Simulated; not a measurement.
**ZrB2: the cell at several levels of theory**

How does the equilibrium cell of the published phase of ZrB2 (P6/mmm) depend on the functional? It is relaxed with PBE and r2SCAN.

Code: an electronic-structure code. PAW datasets, plane waves, zero pressure. The values are computed, spin-unpolarised, and not measurements.

3 further runs of the same task are left out: 3 set aside as unsound or not needed.

## 1. The system as given

Space group P6/mmm (No. 191), hexagonal; a = 3.170 Å, c = 3.533 Å in the conventional setting, 10.25 Å³ an atom. Around Zr lie 12 B at 2.54 Å; around B lie 3 B at 1.83 Å and 6 Zr at 2.54 Å.

The structure in full:

```
CELL_PARAMETERS angstrom
3.17000 0.00000 0.00000
-1.58500 2.74530 0.00000
0.00000 0.00000 3.53300
ATOMIC_POSITIONS crystal
Zr 0.00000 0.00000 0.00000
B 0.33333 0.66667 0.50000
B 0.66667 0.33333 0.50000
```

## 2. Relaxation with PBE

Input file input.yaml:

```yaml
crystal:
  lattice:
    - [3.17, 0.0, 0.0]
    - [-1.585, 2.74530053, 0.0]
    - [0.0, 0.0, 3.533]
  atoms:
    - { symbol: Zr, position: [0.0, 0.0, 0.0] }
    - { symbol: B, position: [0.3333333333, 0.6666666667, 0.5] }
    - { symbol: B, position: [0.6666666667, 0.3333333333, 0.5] }
kpoints:
  mp_grid: { grid: [12, 12, 6] }
hamiltonian:
  xc: pbe
scf:
  occupations: { method: fermi_dirac, width: 0.02 }
relax:
  f_tol: 0.005
  cell: {}
```

Command:

```console
$ dft run input.yaml --threads 2 --pin off --max-ram 4608MiB --backend cpu --events-out ev --progress --plain --runs-dir out
```

Further steps of the session: Relaxing with r2SCAN.

**Question.** What will these runs give? Wanted: for each run, a; c; volume; space group; SCF geometries.

**Answer**, as computed:

```
 level  a (Å)  c (Å)  volume (Å³/atom)  space group  SCF geometries
   PBE  3.170  3.544            10.282       P6/mmm               4
r2SCAN  3.166  3.553            10.284       P6/mmm               5
```

In words: The first relaxation changed the volume by +0.3 % from the start. The volume runs from PBE (least) to r2SCAN (most), a spread of 0.0 %, or 0.0 % in length if all axes shared it alike. A measured a is 3.167 Å (ceramic; “Chemical Bonding in Epitaxial ZrB2 Studied by X-ray Spectroscopy”, 2018, arxiv:1801.08663); the misses are PBE +0.1 %, r2SCAN -0.0 %. A measured c is 3.531 Å (ceramic; “Chemical Bonding in Epitaxial ZrB2 Studied by X-ray Spectroscopy”, 2018, arxiv:1801.08663); the misses are PBE +0.4 %, r2SCAN +0.6 %. The calculation is for a static lattice, without the thermal expansion and zero-point motion that a deposited cell holds.

**Sources of the measured values.**

From “Chemical Bonding in Epitaxial ZrB2 Studied by X-ray Spectroscopy”, 2018, arxiv:1801.08663, for a ceramic of ZrB2: lattice constant a 3.167 Å; lattice constant c 3.531 Å.

Wall-clock times with 3 atoms in the input: PBE relaxation, 4.5 s; r2SCAN relaxation, 10 s. They ran on 2 threads of AMD EPYC 7R43 (Zen 3). The times give a sense of scale, and aren't a controlled comparison. The hosts were shared with other jobs. The program was a development build.
